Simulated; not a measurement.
**C2H7BSi: one molecule under many settings**

Aim: run C2H7BSi under a spread of inputs, and see what each costs and gives.

The runs use an electronic-structure code, Gaussian basis; the settings change from run to run.

## 1. The relaxed structure

An earlier PBE0-D4 in a triple-zeta def2 set relaxation fixed the geometry.

SMILES `B1C[SiH2]C1`, 11 atoms, charge 0, spin multiplicity 1.

Atoms are counted from 1 here; the program's logs count them from 0.

Bond lengths: B1–C2 1.555 Å, B1–C4 1.555 Å, B1–H5 1.198 Å, C2–Si3 1.913 Å, C2–H6 1.095 Å, C2–H7 1.085 Å, Si3–C4 1.913 Å, Si3–H8 1.483 Å, Si3–H9 1.484 Å, C4–H10 1.085 Å, C4–H11 1.095 Å. Angles: C2–B1–C4 107.3°, C2–B1–H5 123.2°, C4–B1–H5 123.2°, B1–C2–Si3 77.2°, B1–C2–H6 115.8°, B1–C2–H7 121.7°, Si3–C2–H6 100.6°, Si3–C2–H7 125.4°, H6–C2–H7 111.1°, C2–Si3–C4 81.8°, C2–Si3–H8 116.3°, C2–Si3–H9 115.1°, C4–Si3–H8 116.3°, C4–Si3–H9 115.1°, H8–Si3–H9 109.9°, B1–C4–Si3 77.2°, B1–C4–H10 121.7°, B1–C4–H11 115.8° and more.

## 2. PBE0-DH/aug-cc-pVDZ

Options: high accuracy.

The input, in.yaml:

```yaml
crystal:
  periodic: [false, false, false]
  atoms:
    - {symbol: B, position_ang: [0.146127, 0.808532, -0.785679]}
    - {symbol: C, position_ang: [0.314949, 1.028666, 0.744636]}
    - {symbol: Si, position_ang: [0.267129, -0.877999, 0.594284]}
    - {symbol: C, position_ang: [-0.740234, -0.455145, -0.976272]}
    - {symbol: H, position_ang: [0.954902, 1.169586, -1.592888]}
    - {symbol: H, position_ang: [-0.608304, 1.209821, 1.305245]}
    - {symbol: H, position_ang: [1.138571, 1.607376, 1.150013]}
    - {symbol: H, position_ang: [1.569013, -1.553930, 0.378812]}
    - {symbol: H, position_ang: [-0.493964, -1.574036, 1.661093]}
    - {symbol: H, position_ang: [-0.732100, -1.023169, -1.900865]}
    - {symbol: H, position_ang: [-1.750689, -0.396599, -0.557879]}
basis:
  gaussian: {orbitals: aug-cc-pVDZ}
hamiltonian: {xc: {name: PBE0-DH}}
accuracy: high
output: {forces: true}
```

Started as:

```sh
$ dft run in.yaml --threads 2 --pin off --events-out ev --progress --plain --max-ram 4352MiB
```

Output (excerpt; [...] marks lines left out):

```text
Functional definition: PBE0-DH
  name "PBE0-DH"
  cite "Brémond & Adamo, J. Chem. Phys. 135, 024106 (2011) doi:10.1063/1.3604569"
  cite "Perdew, Burke & Ernzerhof, Phys. Rev. Lett. 77, 3865 (1996) doi:10.1103/PhysRevLett.77.3865"
[...]
3092 factors; integrals over basis functions are off by at most 3.8e-9 eV
[...]
mean field -10732.02981244 eV, -394.3948211762 hartree, gradient 3.9e-8 eV, S^2 0.000000; 0 other end points of the search recorded, 0 dependent functions left out
8 core orbitals not correlated: weight in the atoms' cores, before any rotation towards them, 1.000 or more for the frozen orbitals, at most 0.000 for the correlated occupied ones
reference -10732.02981934 eV, -394.3948214295 hartree; 11, 11 occupied and 140, 140 virtual orbitals, 3092 factors
second order -16.56150399 eV of doubles, -0.00000000 eV of singles
[...]
Total energy: -10734.10000734 eV, -394.4708994353 hartree
Atom 0 at     0.146127     0.808532    -0.785679 Å, force    -0.051439     0.128506    -0.079392 eV/Å
Atom 1 at     0.314949     1.028666     0.744636 Å, force    -0.027256     0.124181    -0.002220 eV/Å
Atom 2 at     0.267129    -0.877999     0.594284 Å, force     0.112966    -0.291631     0.182215 eV/Å
Atom 3 at    -0.740234    -0.455145    -0.976272 Å, force    -0.078326     0.052592    -0.085411 eV/Å
Atom 4 at     0.954902     1.169586    -1.592888 Å, force     0.082101     0.022327    -0.069599 eV/Å
Atom 5 at    -0.608304     1.209821     1.305245 Å, force    -0.107292     0.026399     0.042281 eV/Å
Atom 6 at     1.138571     1.607376     1.150013 Å, force     0.113305     0.061643     0.043324 eV/Å
Atom 7 at     1.569013    -1.553930     0.378812 Å, force     0.099148    -0.044127    -0.022713 eV/Å
Atom 8 at    -0.493964    -1.574036     1.661093 Å, force    -0.053684    -0.033519     0.061831 eV/Å
Atom 9 at    -0.732100    -1.023169    -1.900865 Å, force     0.017299    -0.073362    -0.113265 eV/Å
Atom 10 at    -1.750689    -0.396599    -0.557879 Å, force    -0.106823     0.026992     0.042949 eV/Å
Dipole moment:    -0.112461    -0.065147     0.125130 e Å
```

Run time: 56 s. Hardware: 2 threads of Arm Neoverse V1, shared host; peak memory 0.82 GiB.

Largest force 0.362 eV/Å, dipole 0.87 D.

## 3. B3LYP5/pcseg-2

This run has charge +1, multiplicity 2, atoms shaken by 0.15 Å, relativity set to none.

The input, in.yaml:

```yaml
crystal:
  periodic: [false, false, false]
  atoms:
    - {symbol: B, position_ang: [-0.183180, 0.976765, -0.750178]}
    - {symbol: C, position_ang: [0.387691, 0.835149, 0.810691]}
    - {symbol: Si, position_ang: [0.408192, -0.705729, 0.628842]}
    - {symbol: C, position_ang: [-0.507497, -0.672447, -0.819982]}
    - {symbol: H, position_ang: [0.612950, 1.272662, -1.681433]}
    - {symbol: H, position_ang: [-0.606550, 1.304156, 1.096772]}
    - {symbol: H, position_ang: [1.224551, 1.769671, 1.105930]}
    - {symbol: H, position_ang: [1.736070, -1.605175, 0.461365]}
    - {symbol: H, position_ang: [-0.170372, -1.617231, 1.863845]}
    - {symbol: H, position_ang: [-0.639678, -1.298185, -1.924967]}
    - {symbol: H, position_ang: [-1.795629, -0.384869, -0.771053]}
basis:
  gaussian: {orbitals: pcseg-2}
total_charge: 1
magnetization: {spin_polarized: true, initial_magnetization: 1}
hamiltonian: {xc: {name: B3LYP5}, pseudopotentials: {relativity: none}}
output: {forces: true}
```

Same command.

Output (excerpt; [...] marks lines left out):

```text
Functional definition: B3LYP5
  name "B3LYP5"
  cite "Stephens, Devlin, Chabalowski & Frisch, J. Phys. Chem. 98, 11623 (1994) doi:10.1021/j100096a001"
  cite "Becke, Phys. Rev. A 38, 3098 (1988) doi:10.1103/PhysRevA.38.3098"
  cite "Lee, Yang & Parr, Phys. Rev. B 37, 785 (1988) doi:10.1103/PhysRevB.37.785"
  cite "Vosko, Wilk & Nusair, Can. J. Phys. 58, 1200 (1980) doi:10.1139/p80-159"
[...]
1145 factors; their error is unknown
[...]
mean field -10725.39220735 eV, -394.1508936881 hartree, gradient 5.1e-5 eV, S^2 0.759714; 2 other end points of the search recorded, 0 dependent functions left out
[...]
reference -10725.39250237 eV, -394.1509045298 hartree; 19, 18 occupied and 203, 204 virtual orbitals, 1145 factors
Total energy: -10725.39250237 eV, -394.1509045298 hartree
Atom 0 at    -0.183180     0.976765    -0.750178 Å, force     4.027279    -3.775444     0.837384 eV/Å
Atom 1 at     0.387691     0.835149     0.810691 Å, force     0.346518    16.516220     0.948351 eV/Å
Atom 2 at     0.408192    -0.705729     0.628842 Å, force     3.804185   -12.370828     1.650235 eV/Å
Atom 3 at    -0.507497    -0.672447    -0.819982 Å, force    -7.320158     0.059775    -7.418785 eV/Å
Atom 4 at     0.612950     1.272662    -1.681433 Å, force    -1.569190     0.621531     0.465839 eV/Å
Atom 5 at    -0.606550     1.304156     1.096772 Å, force     0.659611    -0.431802     0.898645 eV/Å
Atom 6 at     1.224551     1.769671     1.105930 Å, force    -2.380470    -3.143166    -0.520484 eV/Å
Atom 7 at     1.736070    -1.605175     0.461365 Å, force    -1.224917     1.279498     0.173130 eV/Å
Atom 8 at    -0.170372    -1.617231     1.863845 Å, force    -0.179982     0.442811    -0.719172 eV/Å
Atom 9 at    -0.639678    -1.298185    -1.924967 Å, force     0.817493     1.409821     3.476507 eV/Å
Atom 10 at    -1.795629    -0.384869    -0.771053 Å, force     3.019630    -0.608417     0.208349 eV/Å
Dipole moment:    -0.376930     0.249828    -0.168864 e Å
```

Wall time 15 s (2 threads of Arm Neoverse V1, shared host); peak memory 0.6 GiB.

Largest force 16.547 eV/Å, ⟨S²⟩ 0.760.

## 4. B2PLYP/def2-TZVPD

The input, in.yaml:

```yaml
crystal:
  periodic: [false, false, false]
  atoms:
    - {symbol: B, position_ang: [0.146127, 0.808532, -0.785679]}
    - {symbol: C, position_ang: [0.314949, 1.028666, 0.744636]}
    - {symbol: Si, position_ang: [0.267129, -0.877999, 0.594284]}
    - {symbol: C, position_ang: [-0.740234, -0.455145, -0.976272]}
    - {symbol: H, position_ang: [0.954902, 1.169586, -1.592888]}
    - {symbol: H, position_ang: [-0.608304, 1.209821, 1.305245]}
    - {symbol: H, position_ang: [1.138571, 1.607376, 1.150013]}
    - {symbol: H, position_ang: [1.569013, -1.553930, 0.378812]}
    - {symbol: H, position_ang: [-0.493964, -1.574036, 1.661093]}
    - {symbol: H, position_ang: [-0.732100, -1.023169, -1.900865]}
    - {symbol: H, position_ang: [-1.750689, -0.396599, -0.557879]}
basis:
  gaussian: {orbitals: def2-TZVPD}
hamiltonian: {xc: {name: B2PLYP}}
```

The command is unchanged.

Output (excerpt; [...] marks lines left out):

```text
Functional definition: B2PLYP
  name "B2PLYP"
  cite "Grimme, J. Chem. Phys. 124, 034108 (2006) doi:10.1063/1.2148954"
  cite "Becke, Phys. Rev. A 38, 3098 (1988) doi:10.1103/PhysRevA.38.3098"
  cite "Lee, Yang & Parr, Phys. Rev. B 37, 785 (1988) doi:10.1103/PhysRevB.37.785"
[...]
1483 factors; integrals over basis functions are off by at most 8.0e-4 eV
[...]
mean field -10731.50299159 eV, -394.3754608668 hartree, gradient 2.2e-6 eV, S^2 0.000000; 0 other end points of the search recorded, 0 dependent functions left out
8 core orbitals not correlated: weight in the atoms' cores, before any rotation towards them, 1.000 or more for the frozen orbitals, at most 0.000 for the correlated occupied ones
reference -10731.50318018 eV, -394.3754677975 hartree; 11, 11 occupied and 198, 198 virtual orbitals, 1483 factors
second order -18.47256946 eV of doubles, -0.00000000 eV of singles
Total energy: -10736.49077394 eV, -394.5587584873 hartree
```

Run time: 12 s. Hardware: 2 threads of Arm Neoverse V1, shared host; peak memory 0.59 GiB.

## 5. B3LYP5/def2-SVP

This run has atoms shaken by 0.03 Å, high accuracy.

The input, in.yaml:

```yaml
crystal:
  periodic: [false, false, false]
  atoms:
    - {symbol: B, position_ang: [0.101386, 0.771058, -0.722496]}
    - {symbol: C, position_ang: [0.302424, 1.042404, 0.776039]}
    - {symbol: Si, position_ang: [0.288212, -0.849817, 0.612500]}
    - {symbol: C, position_ang: [-0.718385, -0.379023, -0.976316]}
    - {symbol: H, position_ang: [0.991673, 1.186457, -1.599992]}
    - {symbol: H, position_ang: [-0.586673, 1.198826, 1.293573]}
    - {symbol: H, position_ang: [1.142079, 1.555481, 1.178590]}
    - {symbol: H, position_ang: [1.580323, -1.574743, 0.412901]}
    - {symbol: H, position_ang: [-0.549909, -1.635229, 1.639633]}
    - {symbol: H, position_ang: [-0.744108, -0.984139, -1.891170]}
    - {symbol: H, position_ang: [-1.784974, -0.393757, -0.529378]}
basis:
  gaussian: {orbitals: def2-SVP}
hamiltonian: {xc: {name: B3LYP5}}
accuracy: high
output: {forces: true}
```

Launched as before.

Output (excerpt; [...] marks lines left out):

```text
Functional definition: B3LYP5
  name "B3LYP5"
  cite "Stephens, Devlin, Chabalowski & Frisch, J. Phys. Chem. 98, 11623 (1994) doi:10.1021/j100096a001"
  cite "Becke, Phys. Rev. A 38, 3098 (1988) doi:10.1103/PhysRevA.38.3098"
  cite "Lee, Yang & Parr, Phys. Rev. B 37, 785 (1988) doi:10.1103/PhysRevB.37.785"
  cite "Vosko, Wilk & Nusair, Can. J. Phys. 58, 1200 (1980) doi:10.1139/p80-159"
[...]
2282 factors; integrals over basis functions are off by at most 3.7e-9 eV
[...]
mean field -10733.28946881 eV, -394.4411126939 hartree, gradient 2.3e-8 eV, S^2 0.000000; 0 other end points of the search recorded, 0 dependent functions left out
[...]
reference -10733.28951102 eV, -394.4411142451 hartree; 19, 19 occupied and 76, 76 virtual orbitals, 2282 factors
Total energy: -10733.28951102 eV, -394.4411142451 hartree
Atom 0 at     0.101386     0.771058    -0.722496 Å, force     3.396398     3.961417    -2.029710 eV/Å
Atom 1 at     0.302424     1.042404     0.776039 Å, force     1.045560    -0.967967    -0.780854 eV/Å
Atom 2 at     0.288212    -0.849817     0.612500 Å, force    -0.300963    -1.400628     0.989616 eV/Å
Atom 3 at    -0.718385    -0.379023    -0.976316 Å, force    -3.740310    -3.169626    -0.149074 eV/Å
Atom 4 at     0.991673     1.186457    -1.599992 Å, force    -1.093358    -0.620156     1.191599 eV/Å
Atom 5 at    -0.586673     1.198826     1.293573 Å, force    -1.974964     0.516295     1.420932 eV/Å
Atom 6 at     1.142079     1.555481     1.178590 Å, force     0.822551     0.798660     0.343816 eV/Å
Atom 7 at     1.580323    -1.574743     0.412901 Å, force    -0.089571     0.155848    -0.019097 eV/Å
Atom 8 at    -0.549909    -1.635229     1.639633 Å, force     0.426989     0.470733    -0.520505 eV/Å
Atom 9 at    -0.744108    -0.984139    -1.891170 Å, force     0.161649     0.232984    -0.106379 eV/Å
Atom 10 at    -1.784974    -0.393757    -0.529378 Å, force     1.346020     0.022441    -0.340345 eV/Å
Dipole moment:    -0.144318    -0.144364     0.191569 e Å
```

Wall time 7.5 s (2 threads of Arm Neoverse V1, shared host); peak memory 0.36 GiB.

Largest force 5.599 eV/Å, dipole 1.34 D.

## 6. PBE0/def2-SVP

Set apart from the defaults: multiplicity 3, restricted open-shell orbitals, atoms shaken by 0.03 Å, D4 dispersion, relativity set to scalar.

The input, in.yaml:

```yaml
crystal:
  periodic: [false, false, false]
  atoms:
    - {symbol: B, position_ang: [0.168024, 0.820610, -0.769114]}
    - {symbol: C, position_ang: [0.297858, 1.033410, 0.786594]}
    - {symbol: Si, position_ang: [0.319228, -0.922838, 0.608362]}
    - {symbol: C, position_ang: [-0.712955, -0.463999, -0.973486]}
    - {symbol: H, position_ang: [0.968866, 1.180026, -1.591721]}
    - {symbol: H, position_ang: [-0.655880, 1.244015, 1.317727]}
    - {symbol: H, position_ang: [1.145853, 1.651364, 1.140305]}
    - {symbol: H, position_ang: [1.534955, -1.571470, 0.360873]}
    - {symbol: H, position_ang: [-0.488350, -1.601409, 1.655820]}
    - {symbol: H, position_ang: [-0.754756, -1.011912, -1.925082]}
    - {symbol: H, position_ang: [-1.746316, -0.437441, -0.525371]}
basis:
  gaussian: {orbitals: def2-SVP}
magnetization: {spin_polarized: false, initial_magnetization: 2}
hamiltonian: {xc: {name: PBE0}, dispersion: d4, pseudopotentials: {relativity: scalar}}
output: {forces: true}
```

The command is unchanged.

Output (excerpt; [...] marks lines left out):

```text
Functional definition: PBE0
  name "PBE0"
  cite "Adamo & Barone, J. Chem. Phys. 110, 6158 (1999) doi:10.1063/1.478522"
  cite "Perdew, Burke & Ernzerhof, Phys. Rev. Lett. 77, 3865 (1996) doi:10.1103/PhysRevLett.77.3865"
  parent pbe
[...]
965 factors; integrals over basis functions are off by at most 1.0e-3 eV
[...]
mean field -10740.81064112 eV, -394.7175106782 hartree, gradient 1.0e-5 eV, S^2 2.000000; 6 other end points of the search recorded, 0 dependent functions left out
[...]
reference -10740.81066891 eV, -394.7175116993 hartree; 20, 18 occupied and 75, 77 virtual orbitals, 965 factors
Total energy: -10740.99504282 eV, -394.7242873155 hartree
Relativity: scalar
Atom 0 at     0.168024     0.820610    -0.769114 Å, force    -0.719939    -0.248753     0.789191 eV/Å
Atom 1 at     0.297858     1.033410     0.786594 Å, force     1.477106    -0.333967     1.441657 eV/Å
Atom 2 at     0.319228    -0.922838     0.608362 Å, force    -1.324089     2.707386    -1.148126 eV/Å
Atom 3 at    -0.712955    -0.463999    -0.973486 Å, force    -0.866977    -2.396882    -0.207039 eV/Å
Atom 4 at     0.968866     1.180026    -1.591721 Å, force     0.093062     0.599050    -0.569087 eV/Å
Atom 5 at    -0.655880     1.244015     1.317727 Å, force     0.100175     0.688435    -0.229404 eV/Å
Atom 6 at     1.145853     1.651364     1.140305 Å, force    -0.278948    -0.495582     0.378471 eV/Å
Atom 7 at     1.534955    -1.571470     0.360873 Å, force     1.785002    -0.653670    -0.422684 eV/Å
Atom 8 at    -0.488350    -1.601409     1.655820 Å, force    -0.572507    -0.218191     0.474645 eV/Å
Atom 9 at    -0.754756    -1.011912    -1.925082 Å, force     0.221496    -0.299793     0.265149 eV/Å
Atom 10 at    -1.746316    -0.437441    -0.525371 Å, force     0.085619     0.651966    -0.772773 eV/Å
Dipole moment:     0.010189    -0.301745     0.219682 e Å
```

Wall time 12 s (2 threads of Arm Neoverse V1, shared host); peak memory 0.27 GiB.

Largest force 3.225 eV/Å, dipole 1.79 D.

## 7. wB97M-V/def2-SVP

Set apart from the defaults: atoms shaken by 0.15 Å, the search for lower states set to light.

The input, in.yaml:

```yaml
crystal:
  periodic: [false, false, false]
  atoms:
    - {symbol: B, position_ang: [0.046981, 0.820150, -1.088203]}
    - {symbol: C, position_ang: [0.350451, 0.838894, 0.438229]}
    - {symbol: Si, position_ang: [0.465925, -1.166172, 0.820691]}
    - {symbol: C, position_ang: [-0.702595, -0.417224, -0.835328]}
    - {symbol: H, position_ang: [1.057910, 1.256285, -1.819875]}
    - {symbol: H, position_ang: [-0.298470, 1.424689, 1.345925]}
    - {symbol: H, position_ang: [1.031877, 1.609157, 1.032748]}
    - {symbol: H, position_ang: [1.444416, -1.327297, 0.545430]}
    - {symbol: H, position_ang: [-0.303561, -1.850662, 1.416755]}
    - {symbol: H, position_ang: [-0.724176, -1.009917, -1.725587]}
    - {symbol: H, position_ang: [-1.698427, -0.373289, -0.829766]}
basis:
  gaussian: {orbitals: def2-SVP}
hamiltonian: {xc: {name: wB97M-V}}
scf: {lower_state_search: light}
output: {forces: true}
```

Same command.

Output (excerpt; [...] marks lines left out):

```text
Functional definition: wB97M-V
  name "wB97M-V"
  cite "Mardirossian & Head-Gordon, J. Chem. Phys. 144, 214110 (2016) doi:10.1063/1.4952647"
  cite "Becke, J. Chem. Phys. 107, 8554 (1997) doi:10.1063/1.475007"
  cite "Vydrov & Van Voorhis, J. Chem. Phys. 133, 244103 (2010) doi:10.1063/1.3521275"
  # Of w^i u^j: cxij and so on, Table III.
[...]
  gx(w, u) = 1 - cx + cx01*u + cx10*w
  gss(w, u) = css00 + css04*u^4 + css10*w + css20*w^2 + css43*w^4*u^3
  gos(w, u) = cos00 + cos10*w + (cos20 + cos21*u)*w^2 + (cos60 + cos61*u)*w^6
[...]
      + integral(e_c_pw_mod_opposite_spin*gos(b97_w_opposite, b97_u_opposite)) + vv10(b, c)
964 factors; integrals over basis functions are off by at most 1.2e-3 eV
318 factors; integrals over basis functions are off by at most 1.1e-5 eV
[...]
Atom 1 at     0.350451     0.838894     0.438229 Å, force     0.952516     4.846754     7.370648 eV/Å
Atom 2 at     0.465925    -1.166172     0.820691 Å, force   -18.619479    14.133630    -2.247192 eV/Å
Atom 3 at    -0.702595    -0.417224    -0.835328 Å, force     2.757713    -4.698876    -2.781151 eV/Å
Atom 4 at     1.057910     1.256285    -1.819875 Å, force    -2.306072    -0.386352     0.303558 eV/Å
Atom 5 at    -0.298470     1.424689     1.345925 Å, force    -0.282417    -1.927806    -2.636001 eV/Å
Atom 6 at     1.031877     1.609157     1.032748 Å, force     0.872472    -1.357425    -1.596105 eV/Å
Atom 7 at     1.444416    -1.327297     0.545430 Å, force    23.236638    -5.012663    -6.476831 eV/Å
Atom 8 at    -0.303561    -1.850662     1.416755 Å, force    -6.317671    -5.913521     5.912263 eV/Å
Atom 9 at    -0.724176    -1.009917    -1.725587 Å, force     0.431657    -1.459703    -1.372805 eV/Å
Atom 10 at    -1.698427    -0.373289    -0.829766 Å, force    -4.879140     0.537315     1.663291 eV/Å
Dipole moment:    -0.049413    -0.267275     0.332605 e Å
```

Run time: 10 s. Hardware: 2 threads of Arm Neoverse V1, shared host; peak memory 0.26 GiB.

Largest force 24.638 eV/Å, dipole 2.06 D.

## 8. PBEsol/aug-cc-pVDZ

Set apart from the defaults: atoms shaken by 0.03 Å, D4 dispersion.

The input, in.yaml:

```yaml
crystal:
  periodic: [false, false, false]
  atoms:
    - {symbol: B, position_ang: [0.165538, 0.816392, -0.805640]}
    - {symbol: C, position_ang: [0.327650, 1.031620, 0.712496]}
    - {symbol: Si, position_ang: [0.223430, -0.891681, 0.611762]}
    - {symbol: C, position_ang: [-0.731385, -0.439727, -0.933420]}
    - {symbol: H, position_ang: [0.958754, 1.171442, -1.615561]}
    - {symbol: H, position_ang: [-0.563855, 1.183691, 1.290890]}
    - {symbol: H, position_ang: [1.130106, 1.618525, 1.174370]}
    - {symbol: H, position_ang: [1.521440, -1.520235, 0.444950]}
    - {symbol: H, position_ang: [-0.483371, -1.550220, 1.641178]}
    - {symbol: H, position_ang: [-0.703538, -0.985026, -1.911117]}
    - {symbol: H, position_ang: [-1.738482, -0.422394, -0.553184]}
basis:
  gaussian: {orbitals: aug-cc-pVDZ}
hamiltonian: {xc: {name: PBEsol}, dispersion: d4}
```

Launched as before.

Output:

```text
Functional definition: PBEsol
  name "PBEsol"
  cite "Perdew et al., Phys. Rev. Lett. 100, 136406 (2008) doi:10.1103/PhysRevLett.100.136406"
  cite "Perdew, Burke & Ernzerhof, Phys. Rev. Lett. 77, 3865 (1996) doi:10.1103/PhysRevLett.77.3865"
  parent pbesol
  exchange = pbesol_x
  correlation = pbesol_c
1442 factors; their error is unknown
mean field evaluation 1: about -10686.1508 eV, gradient 8.5e1 eV
mean field evaluation 2: about -10586.3631 eV, gradient 1.7e2 eV
mean field evaluation 4: about -10704.1581 eV, gradient 1.6e1 eV
mean field evaluation 8: about -10704.9994 eV, gradient 1.2e-1 eV
mean field evaluation 16: about -10704.9376 eV, gradient 1.6e-4 eV
mean field -10704.93761906 eV, -393.3992014332 hartree, gradient 2.1e-5 eV, S^2 0.000000; 0 other end points of the search recorded, 0 dependent functions left out
reference -10704.93772717 eV, -393.3992054060 hartree; 19, 19 occupied and 140, 140 virtual orbitals, 1442 factors
Total energy: -10705.00784234 eV, -393.4017820909 hartree
```

It took 3.3 s on 2 threads of Arm Neoverse V1, shared host.

(Continued in part 2 of 2.)
